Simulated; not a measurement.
# C₅H₁₄Si: a spread of methods and bases, part 2 of 2

Gaussian basis; the settings change from run to run. Earlier steps stand in the parts before.

## Step 7: wB97M-V/cc-pVTZ

Options: charge +1, multiplicity 2, restricted open-shell orbitals.

Input file in.yaml:

```yaml
crystal:
  periodic: [false, false, false]
  atoms:
    - {symbol: C, position_ang: [-0.386476, -1.943284, 0.264631]}
    - {symbol: C, position_ang: [-0.028850, -0.517341, -0.150910]}
    - {symbol: C, position_ang: [1.445471, -0.470572, -0.542404]}
    - {symbol: C, position_ang: [-0.887352, -0.120389, -1.348606]}
    - {symbol: C, position_ang: [-0.299588, 0.418621, 1.039125]}
    - {symbol: Si, position_ang: [0.038086, 2.260305, 0.859395]}
    - {symbol: H, position_ang: [0.214444, -2.264358, 1.120090]}
    - {symbol: H, position_ang: [-0.208973, -2.646355, -0.554350]}
    - {symbol: H, position_ang: [-1.440146, -2.016031, 0.548334]}
    - {symbol: H, position_ang: [1.740673, 0.523104, -0.888789]}
    - {symbol: H, position_ang: [1.651506, -1.178378, -1.349905]}
    - {symbol: H, position_ang: [2.086104, -0.732435, 0.304550]}
    - {symbol: H, position_ang: [-0.638080, 0.880110, -1.711103]}
    - {symbol: H, position_ang: [-1.950160, -0.126265, -1.090297]}
    - {symbol: H, position_ang: [-0.739668, -0.819586, -2.176134]}
    - {symbol: H, position_ang: [0.284240, 0.079017, 1.904256]}
    - {symbol: H, position_ang: [-1.350933, 0.323844, 1.339696]}
    - {symbol: H, position_ang: [-0.785199, 2.885243, -0.211245]}
    - {symbol: H, position_ang: [-0.304775, 2.926139, 2.145918]}
    - {symbol: H, position_ang: [1.467971, 2.547908, 0.563846]}
basis:
  gaussian: {orbitals: cc-pVTZ}
total_charge: 1
magnetization: {spin_polarized: false, initial_magnetization: 1}
hamiltonian: {xc: {name: wB97M-V}}
```

On the command line:

```bash
> dft run in.yaml --threads 2 --pin off --events-out ev --progress --plain --max-ram 32768MiB --backend cuda --devices 0, --max-vram 18GiB
```

Standard output:

```text
Functional definition: wB97M-V
  name "wB97M-V"
  cite "Mardirossian & Head-Gordon, J. Chem. Phys. 144, 214110 (2016) doi:10.1063/1.4952647"
  cite "Becke, J. Chem. Phys. 107, 8554 (1997) doi:10.1063/1.475007"
  cite "Vydrov & Van Voorhis, J. Chem. Phys. 133, 244103 (2010) doi:10.1063/1.3521275"
  # Of w^i u^j: cxij and so on, Table III.
  parameter omega = 0.3/bohr
  parameter cx = 0.15
  parameter cx01 = 1.007
  parameter cx10 = 0.259
  parameter css00 = 0.443
  parameter css04 = -1.437
  parameter css10 = -4.535
  parameter css20 = -3.390
  parameter css43 = 4.278
  parameter cos00 = 1.000
  parameter cos10 = 1.358
  parameter cos20 = 2.924
  parameter cos21 = -8.812
  parameter cos60 = -1.390
  parameter cos61 = 9.142
  parameter b = 6.0
  parameter c = 0.01
  gx(w, u) = 1 - cx + cx01*u + cx10*w
  gss(w, u) = css00 + css04*u^4 + css10*w + css20*w^2 + css43*w^4*u^3
  gos(w, u) = cos00 + cos10*w + (cos20 + cos21*u)*w^2 + (cos60 + cos61*u)*w^6
  exchange = spin_sum(e_x_unif_sr(omega)*gx(b97_w, b97_u_x)) + cx*exact_x_sr(omega) + exact_x_lr(omega)
  correlation = spin_sum(e_c_pw_mod_same_spin*gss(b97_w, b97_u_same))
      + integral(e_c_pw_mod_opposite_spin*gos(b97_w_opposite, b97_u_opposite)) + vv10(b, c)
1944 factors; their error is unknown
540 factors; integrals over basis functions are off by at most 1.1e-5 eV
mean field evaluation 1: about -13262.0902 eV, gradient 7.9e1 eV
mean field evaluation 2: about -13252.9647 eV, gradient 9.6e1 eV
mean field evaluation 4: about -13278.4176 eV, gradient 9.0e0 eV
mean field evaluation 8: about -13279.0588 eV, gradient 6.6e-1 eV
mean field evaluation 16: about -13279.1406 eV, gradient 3.9e-2 eV
mean field evaluation 32: about -13262.0859 eV, gradient 7.9e1 eV
mean field evaluation 64: about -13276.7281 eV, gradient 6.0e0 eV
mean field -13279.12404788 eV, -487.9988078459 hartree, gradient 2.7e-5 eV, S^2 0.750000; 8 other end points of the search recorded, 0 dependent functions left out
reference -13279.12410696 eV, -487.9988100173 hartree; 29, 28 occupied and 351, 352 virtual orbitals, 1944 factors
Total energy: -13279.12410696 eV, -487.9988100173 hartree
```

Wall time 30 s (1 × H100 (card shared with other runs) with 2 threads of AMD EPYC 7R13, shared host); peak host memory 1.2 GiB.

## Step 8: RPBE/def2-SVPD

Options: relativity set to scalar, high accuracy.

in.yaml: that of step 7 with these lines changed.

```diff
@@ -24,5 +24,4 @@
 basis:
-  gaussian: {orbitals: cc-pVTZ}
-total_charge: 1
-magnetization: {spin_polarized: false, initial_magnetization: 1}
-hamiltonian: {xc: {name: wB97M-V}}
+  gaussian: {orbitals: def2-SVPD}
+hamiltonian: {xc: {name: RPBE}, pseudopotentials: {relativity: scalar}}
+accuracy: high
```

On the command line:

```bash
> dft run in.yaml --threads 2 --pin off --events-out ev --progress --plain --max-ram 32768MiB --backend cpu
```

Standard output:

```text
Functional definition: RPBE
  name "RPBE"
  cite "Hammer, Hansen & Nørskov, Phys. Rev. B 59, 7413 (1999) doi:10.1103/PhysRevB.59.7413"
  cite "Perdew, Burke & Ernzerhof, Phys. Rev. Lett. 77, 3865 (1996) doi:10.1103/PhysRevLett.77.3865"
  parameter kappa = 0.804
  parameter beta = 0.06672455060314922
  exchange = rpbe_x(kappa = kappa, mu = beta*pi^2/3)
  correlation = pbe_c(beta = beta)
4792 factors; integrals over basis functions are off by at most 3.6e-9 eV
mean field evaluation 1: about -13284.9659 eV, gradient 8.0e1 eV
mean field evaluation 2: about -13243.9737 eV, gradient 1.4e2 eV
mean field evaluation 4: about -13301.2869 eV, gradient 1.1e1 eV
mean field evaluation 8: about -13301.5435 eV, gradient 3.2e-1 eV
mean field evaluation 16: about -13301.5437 eV, gradient 8.2e-5 eV
mean field -13301.54373906 eV, -488.8227163001 hartree, gradient 2.3e-8 eV, S^2 0.000000; 0 other end points of the search recorded, 0 dependent functions left out
reference -13301.54374494 eV, -488.8227165162 hartree; 29, 29 occupied and 207, 207 virtual orbitals, 4792 factors
Total energy: -13301.54374494 eV, -488.8227165162 hartree
Relativity: scalar
```

Run time: 24 s. Hardware: 2 threads of AMD EPYC 7R13, shared host; peak memory 1.8 GiB.

## Step 9: PBE/6-31++G**

Set apart from the defaults: charge -1, multiplicity 2, density fitting with def2-universal-jkfit, D3(BJ) dispersion, the search for lower states set to off.

in.yaml: that of step 8 with these lines changed.

```diff
@@ -24,4 +24,7 @@
 basis:
-  gaussian: {orbitals: def2-SVPD}
-hamiltonian: {xc: {name: RPBE}, pseudopotentials: {relativity: scalar}}
-accuracy: high
+  gaussian: {orbitals: "6-31++G**", fitting: {mean_field: def2-universal-jkfit}}
+total_charge: -1
+magnetization: {spin_polarized: true, initial_magnetization: 1}
+hamiltonian: {xc: {name: PBE}, dispersion: d3bj}
+scf: {lower_state_search: off}
+output: {forces: true}
```

Same command.

Standard output:

```text
Functional definition: PBE
  name "PBE"
  cite "Perdew, Burke & Ernzerhof, Phys. Rev. Lett. 77, 3865 (1996) doi:10.1103/PhysRevLett.77.3865"
  parent pbe
  parameter kappa = 0.804
  parameter beta = 0.06672455060314922
  exchange = pbe_x(kappa = kappa, mu = beta*pi^2/3)
  correlation = pbe_c(beta = beta)
these checks for a lower state are left out or cut short: stability, starts, cluster_reference, orbital_swaps, neighbouring_geometries, increment
755 factors; integrals over basis functions are off by at most 3.3e-1 eV
mean field evaluation 1: about -13259.2203 eV, gradient 6.0e1 eV
mean field evaluation 2: about -13130.7867 eV, gradient 1.6e2 eV
mean field evaluation 4: about -13277.8678 eV, gradient 1.5e1 eV
mean field evaluation 8: about -13278.8467 eV, gradient 3.9e-1 eV
mean field evaluation 16: about -13278.8479 eV, gradient 1.0e-3 eV
mean field -13278.84792081 eV, -487.9886603633 hartree, gradient 3.6e-6 eV, S^2 0.750127; 0 other end points of the search recorded, 0 dependent functions left out
the calculation of the forces begins
reference -13278.84797319 eV, -487.9886622882 hartree; 30, 29 occupied and 172, 173 virtual orbitals, 755 factors
Total energy: -13279.36090220 eV, -488.0075120816 hartree
Atom 0 at    -0.386476    -1.943284     0.264631 Å, force    -0.004821    -0.015206     0.007580 eV/Å
Atom 1 at    -0.028850    -0.517341    -0.150910 Å, force     0.011627     0.019858    -0.024975 eV/Å
Atom 2 at     1.445471    -0.470572    -0.542404 Å, force     0.018305     0.001239    -0.003411 eV/Å
Atom 3 at    -0.887352    -0.120389    -1.348606 Å, force    -0.011440     0.005875    -0.013515 eV/Å
Atom 4 at    -0.299588     0.418621     1.039125 Å, force     0.032505     0.088493    -0.055677 eV/Å
Atom 5 at     0.038086     2.260305     0.859395 Å, force     0.007213    -0.094421    -0.061781 eV/Å
Atom 6 at     0.214444    -2.264358     1.120090 Å, force     0.227605    -0.134145     0.330273 eV/Å
Atom 7 at    -0.208973    -2.646355    -0.554350 Å, force     0.060198    -0.256860    -0.285873 eV/Å
Atom 8 at    -1.440146    -2.016031     0.548334 Å, force    -0.406245    -0.039042     0.111169 eV/Å
Atom 9 at     1.740673     0.523104    -0.888789 Å, force     0.122398     0.359274    -0.137776 eV/Å
Atom 10 at     1.651506    -1.178378    -1.349905 Å, force     0.092419    -0.265259    -0.306249 eV/Å
Atom 11 at     2.086104    -0.732435     0.304550 Å, force     0.251955    -0.101145     0.310971 eV/Å
Atom 12 at    -0.638080     0.880110    -1.711103 Å, force     0.085995     0.364783    -0.150342 eV/Å
Atom 13 at    -1.950160    -0.126265    -1.090297 Å, force    -0.404010    -0.002660     0.084207 eV/Å
Atom 14 at    -0.739668    -0.819586    -2.176134 Å, force     0.046057    -0.258458    -0.322280 eV/Å
Atom 15 at     0.284240     0.079017     1.904256 Å, force     0.197410    -0.112614     0.328478 eV/Å
Atom 16 at    -1.350933     0.323844     1.339696 Å, force    -0.376576    -0.026615     0.130308 eV/Å
Atom 17 at    -0.785199     2.885243    -0.211245 Å, force    -0.139740     0.175572    -0.183651 eV/Å
Atom 18 at    -0.304775     2.926139     2.145918 Å, force    -0.072791     0.175904     0.287942 eV/Å
Atom 19 at     1.467971     2.547908     0.563846 Å, force     0.261936     0.115426    -0.045400 eV/Å
Dipole moment:     0.116220     0.823673     0.020923 e Å
Checks for a lower state left out: stability, starts, cluster_reference, orbital_swaps, neighbouring_geometries, increment
```

Run time: 6 s. Hardware: 2 threads of AMD EPYC 7R13, shared host.

Largest force 0.423 eV/Å, ⟨S²⟩ 0.750.

## Step 10: revPBE0/def2-SVPD

Set apart from the defaults: multiplicity 3, atoms shaken by 0.03 Å, finite nuclei, D3(BJ) with three-body dispersion.

Input file in.yaml:

```yaml
crystal:
  periodic: [false, false, false]
  atoms:
    - {symbol: C, position_ang: [-0.421133, -1.938741, 0.292742]}
    - {symbol: C, position_ang: [-0.007566, -0.529201, -0.138029]}
    - {symbol: C, position_ang: [1.435090, -0.487148, -0.604837]}
    - {symbol: C, position_ang: [-0.851241, -0.156076, -1.430559]}
    - {symbol: C, position_ang: [-0.274716, 0.399558, 1.048422]}
    - {symbol: Si, position_ang: [0.047371, 2.266367, 0.880875]}
    - {symbol: H, position_ang: [0.194504, -2.278416, 1.157819]}
    - {symbol: H, position_ang: [-0.158081, -2.624372, -0.555930]}
    - {symbol: H, position_ang: [-1.472503, -2.001214, 0.546956]}
    - {symbol: H, position_ang: [1.705858, 0.525842, -0.885666]}
    - {symbol: H, position_ang: [1.629111, -1.163691, -1.345752]}
    - {symbol: H, position_ang: [2.148929, -0.730033, 0.288719]}
    - {symbol: H, position_ang: [-0.664965, 0.830283, -1.720188]}
    - {symbol: H, position_ang: [-1.938951, -0.178001, -1.051898]}
    - {symbol: H, position_ang: [-0.687837, -0.832279, -2.140669]}
    - {symbol: H, position_ang: [0.292988, 0.105984, 1.950350]}
    - {symbol: H, position_ang: [-1.374342, 0.354436, 1.318210]}
    - {symbol: H, position_ang: [-0.796606, 2.893634, -0.193593]}
    - {symbol: H, position_ang: [-0.300132, 2.887065, 2.147889]}
    - {symbol: H, position_ang: [1.507039, 2.532594, 0.545798]}
basis:
  gaussian: {orbitals: def2-SVPD, nuclear_model: gaussian}
magnetization: {spin_polarized: true, initial_magnetization: 2}
hamiltonian: {xc: {name: revPBE0}, dispersion: d3bjatm}
```

Same command.

Standard output:

```text
Functional definition: revPBE0
  name "revPBE0"
  cite "Zhang & Yang, Phys. Rev. Lett. 80, 890 (1998) doi:10.1103/PhysRevLett.80.890"
  cite "Adamo & Barone, J. Chem. Phys. 110, 6158 (1999) doi:10.1063/1.478522"
  cite "Perdew, Burke & Ernzerhof, Phys. Rev. Lett. 77, 3865 (1996) doi:10.1103/PhysRevLett.77.3865"
  parameter a = 0.25
  parameter kappa = 1.245
  parameter beta = 0.06672455060314922
  exchange = (1 - a)*pbe_x(kappa = kappa, mu = beta*pi^2/3) + a*exact_x
  correlation = pbe_c(beta = beta)
1986 factors; their error is unknown
mean field evaluation 1: about -13259.2332 eV, gradient 4.9e1 eV
mean field evaluation 2: about -13226.3832 eV, gradient 8.8e1 eV
mean field evaluation 4: about -13269.7091 eV, gradient 2.0e1 eV
mean field evaluation 8: about -13273.8286 eV, gradient 1.3e0 eV
mean field evaluation 16: about -13273.9282 eV, gradient 4.4e-2 eV
mean field evaluation 32: about -13273.9284 eV, gradient 1.9e-4 eV
mean field -13273.92844536 eV, -487.8078729751 hartree, gradient 2.4e-5 eV, S^2 2.004299; 7 other end points of the search recorded, 0 dependent functions left out
reference -13273.92851755 eV, -487.8078756281 hartree; 30, 28 occupied and 206, 208 virtual orbitals, 1986 factors
Total energy: -13275.00788057 eV, -487.8475414876 hartree
```

Wall time 33 s (2 threads of AMD EPYC 7R13, shared host); peak memory 1.1 GiB.

⟨S²⟩ 2.004.

## Step 11: The runs in one table

| level | charge | multiplicity | geometry | functions | energy (eV) | time |
| --- | --- | --- | --- | --- | --- | --- |
| PBEsol/6-31G | 0 | 3 | relaxed | 86 | -13230.219 | 11 s |
| r2SCAN0/cc-pVTZ-DK | 0 | 1 | relaxed | 380 | -13307.558 | 7 s |
| LC-wPBE/def2-SVPD | 0 | 3 | relaxed | 236 | -13271.821 | 14 s |
| SVWN5/cc-pVDZ | 0 | 1 | relaxed | 158 | -13207.559 | 3.5 s |
| PBE0/cc-pVTZ-DK | -1 | 2 | scaled | 380 | -13285.309 | 30 s |
| wB97M-V/cc-pVTZ | 1 | 2 | relaxed | 380 | -13279.124 | 30 s |
| RPBE/def2-SVPD | 0 | 1 | relaxed | 236 | -13301.544 | 24 s |
| PBE/6-31++G** | -1 | 2 | relaxed | 202 | -13279.361 | 6 s |
| revPBE0/def2-SVPD | 0 | 3 | shaken | 236 | -13275.008 | 33 s |

## Step 12: Summary of results

The summary covers parts 1 to 2.

| quantity | value |
| --- | --- |
| runs | 9 |
| quickest | SVWN5/cc-pVDZ, 3.5 s |
| slowest | revPBE0/def2-SVPD, 33 s |
| spread of total energies, same state and geometry | 100.0 eV |

**Reading.** revPBE0/def2-SVPD took 10 times as long as SVWN5/cc-pVDZ. The jobs differ in tasks and options as well as level. The totals spread over 100 eV; they can't be compared across methods or bases. Some of these runs are scalar-relativistic and others not, which shifts the totals of all-electron atoms past neon by eV; core potentials, where a basis has them, take the core out of the total altogether. At the PBE0-D4/def2-TZVP geometry and in the same state, runs without warnings or point charges leave forces up to 0.81 eV/Å (SVWN5/cc-pVDZ).
